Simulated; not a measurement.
# C₄H₅Si radical: a spread of methods and bases

How do the results and run time of C₄H₅Si radical respond when the settings are drawn wide?

Program: an electronic-structure code, Gaussian basis. Level of theory: the settings change from run to run. These are calculated values, not measurements.

1 further run of the same task is left out (it didn't finish). Runs told in other sessions of the task aren't counted.

## (1) The geometry

An earlier PBE0-D4 in a triple-zeta def2 set relaxation fixed the geometry.

SMILES `[C]#C[SiH2]C=C`, 10 atoms, charge 0, spin multiplicity 2.

Atoms are counted from 1 here; the program's logs count them from 0.

Bond lengths: C1–C2 1.213 Å, C2–Si3 1.833 Å, Si3–C4 1.853 Å, Si3–H6 1.484 Å, Si3–H7 1.485 Å, C4–C5 1.330 Å, C4–H8 1.088 Å, C5–H9 1.087 Å, C5–H10 1.086 Å. Angles: C1–C2–Si3 179.2°, C2–Si3–C4 110.2°, C2–Si3–H6 108.7°, C2–Si3–H7 106.8°, C4–Si3–H6 109.3°, C4–Si3–H7 111.6°, H6–Si3–H7 110.1°, Si3–C4–C5 122.2°, Si3–C4–H8 119.1°, C5–C4–H8 118.7°, C4–C5–H9 121.8°, C4–C5–H10 122.1°, H9–C5–H10 116.1°.

## (2) SVWN5/aug-cc-pVTZ

Options: coordinates scaled by 1.25, high accuracy, the search for lower states set to full.

File in.yaml:

```yaml
crystal:
  periodic: [false, false, false]
  atoms:
    - {symbol: C, position_ang: [1.124581, -3.669902, 1.832847]}
    - {symbol: C, position_ang: [1.191301, -2.302091, 1.183005]}
    - {symbol: Si, position_ang: [1.270593, -0.244119, 0.178873]}
    - {symbol: C, position_ang: [-0.752471, 0.225458, -0.848032]}
    - {symbol: C, position_ang: [-1.670579, 1.548504, -0.435196]}
    - {symbol: H, position_ang: [1.612776, 1.037346, 1.475842]}
    - {symbol: H, position_ang: [2.664057, -0.298141, -1.046209]}
    - {symbol: H, position_ang: [-1.204233, -0.602802, -1.828335]}
    - {symbol: H, position_ang: [-1.282499, 2.412370, 0.538402]}
    - {symbol: H, position_ang: [-2.849650, 1.829375, -1.047570]}
basis:
  gaussian: {orbitals: aug-cc-pVTZ}
magnetization: {spin_polarized: true, initial_magnetization: 1}
hamiltonian: {xc: {name: SVWN5}}
accuracy: high
scf: {lower_state_search: full}
```

Started as:

```
$ dft run in.yaml --threads 4 --pin off --events-out ev --progress --plain --max-ram 10444MiB
```

Standard output:

```text
Functional definition: SVWN5
  name "SVWN5"
  cite "Dirac, Proc. Camb. Phil. Soc. 26, 376 (1930) doi:10.1017/S0305004100016108"
  cite "Slater, Phys. Rev. 81, 385 (1951) doi:10.1103/PhysRev.81.385"
  cite "Vosko, Wilk & Nusair, Can. J. Phys. 58, 1200 (1980) doi:10.1139/p80-159"
  exchange = slater_x
  correlation = vwn5_c
5467 factors; integrals over basis functions are off by at most 8.3e-9 eV
mean field evaluation 1: about -12004.7135 eV, gradient 5.0e1 eV
mean field evaluation 2: about -12004.7099 eV, gradient 5.0e1 eV
mean field evaluation 4: about -11998.7642 eV, gradient 5.6e1 eV
mean field evaluation 8: about -12022.6114 eV, gradient 8.6e-1 eV
mean field evaluation 16: about -12022.6339 eV, gradient 7.1e-3 eV
mean field evaluation 32: about -12022.6326 eV, gradient 2.4e-2 eV
mean field evaluation 64: about -12020.2320 eV, gradient 5.7e0 eV
mean field evaluation 96: about -12002.1157 eV, gradient 2.6e1 eV
mean field evaluation 128: about -11918.8858 eV, gradient 1.2e2 eV
mean field evaluation 160: about -12022.6280 eV, gradient 6.5e-1 eV
mean field evaluation 192: about -12022.6339 eV, gradient 9.0e-5 eV
mean field evaluation 224: about -12022.6089 eV, gradient 8.4e-1 eV
mean field evaluation 256: about -12022.6298 eV, gradient 8.1e-2 eV
mean field evaluation 288: about -11977.5762 eV, gradient 8.6e1 eV
mean field -12022.63391524 eV, -441.8236471512 hartree, gradient 2.8e-8 eV, S^2 0.753101; 16 other end points of the search recorded, 0 dependent functions left out
reference -12022.63392420 eV, -441.8236474804 hartree; 22, 21 occupied and 327, 328 virtual orbitals, 5467 factors
Total energy: -12022.63392420 eV, -441.8236474804 hartree
```

Wall time 1.9 min (4 threads of Arm Neoverse V2, shared host); peak memory 4.2 GiB.

⟨S²⟩ 0.753.

## (3) SVWN5/aug-pcseg-2

Set apart from the defaults: density fitting with def2-universal-jkfit, high accuracy.

File in.yaml:

```yaml
crystal:
  periodic: [false, false, false]
  atoms:
    - {symbol: C, position_ang: [0.899665, -2.935921, 1.466278]}
    - {symbol: C, position_ang: [0.953041, -1.841673, 0.946404]}
    - {symbol: Si, position_ang: [1.016474, -0.195295, 0.143098]}
    - {symbol: C, position_ang: [-0.601977, 0.180367, -0.678426]}
    - {symbol: C, position_ang: [-1.336463, 1.238803, -0.348157]}
    - {symbol: H, position_ang: [1.290221, 0.829877, 1.180673]}
    - {symbol: H, position_ang: [2.131245, -0.238513, -0.836967]}
    - {symbol: H, position_ang: [-0.963387, -0.482241, -1.462668]}
    - {symbol: H, position_ang: [-1.025999, 1.929896, 0.430722]}
    - {symbol: H, position_ang: [-2.279720, 1.463500, -0.838056]}
basis:
  gaussian: {orbitals: aug-pcseg-2, fitting: {mean_field: def2-universal-jkfit}}
magnetization: {spin_polarized: true, initial_magnetization: 1}
hamiltonian: {xc: {name: SVWN5}}
accuracy: high
```

The command is unchanged.

Standard output:

```text
Functional definition: SVWN5
  name "SVWN5"
  cite "Dirac, Proc. Camb. Phil. Soc. 26, 376 (1930) doi:10.1017/S0305004100016108"
  cite "Slater, Phys. Rev. 81, 385 (1951) doi:10.1103/PhysRev.81.385"
  cite "Vosko, Wilk & Nusair, Can. J. Phys. 58, 1200 (1980) doi:10.1139/p80-159"
  exchange = slater_x
  correlation = vwn5_c
518 factors; integrals over basis functions are off by at most 1.2e0 eV
mean field evaluation 1: about -12014.7050 eV, gradient 6.0e1 eV
mean field evaluation 2: about -11956.4655 eV, gradient 1.1e2 eV
mean field evaluation 4: about -12024.1821 eV, gradient 2.9e1 eV
mean field evaluation 8: about -12032.1071 eV, gradient 2.5e0 eV
mean field evaluation 16: about -12032.1532 eV, gradient 3.1e-3 eV
mean field evaluation 32: about -12032.1532 eV, gradient 1.3e-7 eV
mean field evaluation 64: about -12031.9380 eV, gradient 2.3e0 eV
mean field -12032.15315838 eV, -442.1734728842 hartree, gradient 4.1e-8 eV, S^2 0.767256; 8 other end points of the search recorded, 0 dependent functions left out
reference -12032.15316679 eV, -442.1734731931 hartree; 22, 21 occupied and 327, 328 virtual orbitals, 518 factors
Total energy: -12032.15316679 eV, -442.1734731931 hartree
```

It took 14 s on 4 threads of Arm Neoverse V2, shared host; peak memory 1 GiB.

⟨S²⟩ 0.767.

## (4) PBE/def2-SVPD

This run has D3(BJ) with three-body dispersion.

in.yaml: that of step 3 with these lines changed.

```diff
@@ -14,5 +14,4 @@
 basis:
-  gaussian: {orbitals: aug-pcseg-2, fitting: {mean_field: def2-universal-jkfit}}
+  gaussian: {orbitals: def2-SVPD}
 magnetization: {spin_polarized: true, initial_magnetization: 1}
-hamiltonian: {xc: {name: SVWN5}}
-accuracy: high
+hamiltonian: {xc: {name: PBE}, dispersion: d3bjatm}
```

Launched as before.

Standard output:

```text
Functional definition: PBE
  name "PBE"
  cite "Perdew, Burke & Ernzerhof, Phys. Rev. Lett. 77, 3865 (1996) doi:10.1103/PhysRevLett.77.3865"
  parent pbe
  parameter kappa = 0.804
  parameter beta = 0.06672455060314922
  exchange = pbe_x(kappa = kappa, mu = beta*pi^2/3)
  correlation = pbe_c(beta = beta)
1224 factors; their error is unknown
mean field evaluation 1: about -12075.3915 eV, gradient 4.5e1 eV
mean field evaluation 2: about -12039.3451 eV, gradient 8.5e1 eV
mean field evaluation 4: about -12085.9311 eV, gradient 6.4e0 eV
mean field evaluation 8: about -12086.2124 eV, gradient 3.9e-1 eV
mean field evaluation 16: about -12086.1575 eV, gradient 2.8e-3 eV
mean field evaluation 32: about -12084.0875 eV, gradient 1.4e1 eV
mean field -12086.15750459 eV, -444.1580960020 hartree, gradient 9.3e-6 eV, S^2 0.770980; 7 other end points of the search recorded, 0 dependent functions left out
reference -12086.15755516 eV, -444.1580978601 hartree; 22, 21 occupied and 122, 123 virtual orbitals, 1224 factors
Total energy: -12086.38682770 eV, -444.1665234707 hartree
```

Run time: 4.7 s. Hardware: 4 threads of Arm Neoverse V2, shared host.

⟨S²⟩ 0.771.

## (5) CAM-B3LYP/pcseg-2

This run has a grid of angular degree 23.

in.yaml: that of step 4 with these lines changed.

```diff
@@ -14,4 +14,5 @@
 basis:
-  gaussian: {orbitals: def2-SVPD}
+  gaussian: {orbitals: pcseg-2, final_grid: {core_spheres: 8, valence_spheres: 7, degree: 23}}
 magnetization: {spin_polarized: true, initial_magnetization: 1}
-hamiltonian: {xc: {name: PBE}, dispersion: d3bjatm}
+hamiltonian: {xc: {name: CAM-B3LYP}}
+output: {forces: true}
```

Same command.

Standard output:

```text
Functional definition: CAM-B3LYP
  name "CAM-B3LYP"
  cite "Yanai, Tew & Handy, Chem. Phys. Lett. 393, 51 (2004) doi:10.1016/j.cplett.2004.06.011"
  cite "Iikura, Tsuneda, Yanai & Hirao, J. Chem. Phys. 115, 3540 (2001) doi:10.1063/1.1383587"
  cite "Becke, Phys. Rev. A 38, 3098 (1988) doi:10.1103/PhysRevA.38.3098"
  cite "Lee, Yang & Parr, Phys. Rev. B 37, 785 (1988) doi:10.1103/PhysRevB.37.785"
  cite "Vosko, Wilk & Nusair, Can. J. Phys. 58, 1200 (1980) doi:10.1139/p80-159"
  parameter alpha = 0.19
  parameter beta = 0.46
  parameter omega = 0.33/bohr
  parameter ac = 0.81
  # Exact exchange under (alpha + beta erf(omega r))/r, Becke's under what is left of 1/r.
  exchange = (1 - alpha - beta)*b88_x + beta*b88_x_sr(omega) + alpha*exact_x + beta*exact_x_lr(omega)
  correlation = (1 - ac)*vwn5_c + ac*lyp_c
1183 factors; their error is unknown
311 factors; integrals over basis functions are off by at most 1.8e-5 eV
mean field evaluation 1: about -12094.0204 eV, gradient 3.9e1 eV
mean field evaluation 2: about -12095.0579 eV, gradient 3.5e1 eV
mean field evaluation 4: about -12101.0771 eV, gradient 2.8e0 eV
mean field evaluation 8: about -12101.1581 eV, gradient 2.8e-1 eV
mean field evaluation 16: about -12101.1702 eV, gradient 3.5e-2 eV
mean field evaluation 32: about -12101.1705 eV, gradient 1.3e-4 eV
mean field -12101.17047930 eV, -444.7098126465 hartree, gradient 2.5e-6 eV, S^2 0.777625; 4 other end points of the search recorded, 0 dependent functions left out
the calculation of the forces begins
reference -12101.17063575 eV, -444.7098183959 hartree; 22, 21 occupied and 202, 203 virtual orbitals, 1183 factors
Total energy: -12101.17063575 eV, -444.7098183959 hartree
Atom 0 at     0.899665    -2.935921     1.466278 Å, force     0.033958     0.640924    -0.303251 eV/Å
Atom 1 at     0.953041    -1.841673     0.946404 Å, force    -0.026487    -0.660601     0.317867 eV/Å
Atom 2 at     1.016474    -0.195295     0.143098 Å, force     0.116018     0.087955    -0.024359 eV/Å
Atom 3 at    -0.601977     0.180367    -0.678426 Å, force    -0.111586     0.155000     0.029280 eV/Å
Atom 4 at    -1.336463     1.238803    -0.348157 Å, force     0.059988    -0.117804    -0.063157 eV/Å
Atom 5 at     1.290221     0.829877     1.180673 Å, force    -0.028593    -0.106679    -0.110857 eV/Å
Atom 6 at     2.131245    -0.238513    -0.836967 Å, force    -0.121007     0.013287     0.104121 eV/Å
Atom 7 at    -0.963387    -0.482241    -1.462668 Å, force     0.020378     0.079049     0.077655 eV/Å
Atom 8 at    -1.025999     1.929896     0.430722 Å, force    -0.040928    -0.065505    -0.083394 eV/Å
Atom 9 at    -2.279720     1.463500    -0.838056 Å, force     0.098258    -0.025627     0.056094 eV/Å
Dipole moment:    -0.153037     0.203620    -0.122842 e Å
```

Run time: 15 s. Hardware: 4 threads of Arm Neoverse V2, shared host; peak memory 0.93 GiB.

Largest force 0.734 eV/Å, dipole 1.36 D, ⟨S²⟩ 0.778.

## (6) r2SCAN50/aug-cc-pVTZ

This run has charge -1, multiplicity 1, unrestricted orbitals.

in.yaml: that of step 5 with these lines changed.

```diff
@@ -14,5 +14,6 @@
 basis:
-  gaussian: {orbitals: pcseg-2, final_grid: {core_spheres: 8, valence_spheres: 7, degree: 23}}
-magnetization: {spin_polarized: true, initial_magnetization: 1}
-hamiltonian: {xc: {name: CAM-B3LYP}}
+  gaussian: {orbitals: aug-cc-pVTZ}
+total_charge: -1
+magnetization: {spin_polarized: true, initial_magnetization: 0}
+hamiltonian: {xc: {name: r2SCAN50}}
 output: {forces: true}
```

Same command.

Standard output:

```text
Functional definition: r2SCAN50
  name "r2SCAN50"
  cite "Bursch, Neugebauer, Ehlert & Grimme, J. Chem. Phys. 156, 134105 (2022) doi:10.1063/5.0086040"
  cite "Furness, Kaplan, Ning, Perdew & Sun, J. Phys. Chem. Lett. 11, 8208 (2020) doi:10.1021/acs.jpclett.0c02405"
  cite "Furness, Kaplan, Ning, Perdew & Sun, J. Phys. Chem. Lett. 11, 9248 (2020) doi:10.1021/acs.jpclett.0c03077"
  parent r2scan
  parameter a = 0.5
  parameter k0 = 0.174
  parameter k1 = 0.065
  parameter a1 = 4.9479
  exchange = (1 - a)*r2scan_x(k0 = k0, k1 = k1, a1 = a1) + a*exact_x
  correlation = r2scan_c
1603 factors; their error is unknown
mean field evaluation 1: about -12096.4520 eV, gradient 3.1e1 eV
mean field evaluation 2: about -12095.0024 eV, gradient 3.3e1 eV
mean field evaluation 4: about -12101.7230 eV, gradient 3.3e0 eV
mean field evaluation 8: about -12101.7783 eV, gradient 3.1e-2 eV
mean field evaluation 16: about -12101.8746 eV, gradient 9.2e-5 eV
mean field -12101.87463208 eV, -444.7356897839 hartree, gradient 5.8e-5 eV, S^2 0.000000; 1 other end points of the search recorded, 0 dependent functions left out
the calculation of the forces begins
reference -12101.87465430 eV, -444.7356906004 hartree; 22, 22 occupied and 327, 327 virtual orbitals, 1603 factors
Total energy: -12101.87465430 eV, -444.7356906004 hartree
Atom 0 at     0.899665    -2.935921     1.466278 Å, force    -0.095387    -1.993870     0.939981 eV/Å
Atom 1 at     0.953041    -1.841673     0.946404 Å, force     0.082602     3.062949    -1.501697 eV/Å
Atom 2 at     1.016474    -0.195295     0.143098 Å, force     0.226558    -2.377374     1.277587 eV/Å
Atom 3 at    -0.601977     0.180367    -0.678426 Å, force    -0.351716     0.829307    -0.244193 eV/Å
Atom 4 at    -1.336463     1.238803    -0.348157 Å, force     0.027239    -0.217928    -0.229548 eV/Å
Atom 5 at     1.290221     0.829877     1.180673 Å, force    -0.038399     0.387987    -0.255426 eV/Å
Atom 6 at     2.131245    -0.238513    -0.836967 Å, force    -0.053955     0.434725    -0.210745 eV/Å
Atom 7 at    -0.963387    -0.482241    -1.462668 Å, force     0.071281     0.184739     0.274778 eV/Å
Atom 8 at    -1.025999     1.929896     0.430722 Å, force    -0.043016    -0.226879    -0.246259 eV/Å
Atom 9 at    -2.279720     1.463500    -0.838056 Å, force     0.174793    -0.083657     0.195521 eV/Å
Dipole moment:    -0.609908     1.932896    -1.045687 e Å
```

Run time: 44 s. Hardware: 4 threads of Arm Neoverse V2, shared host; peak memory 2 GiB.

Largest force 3.412 eV/Å, ⟨S²⟩ 0.000.

(Continued in part 2 of 2.)
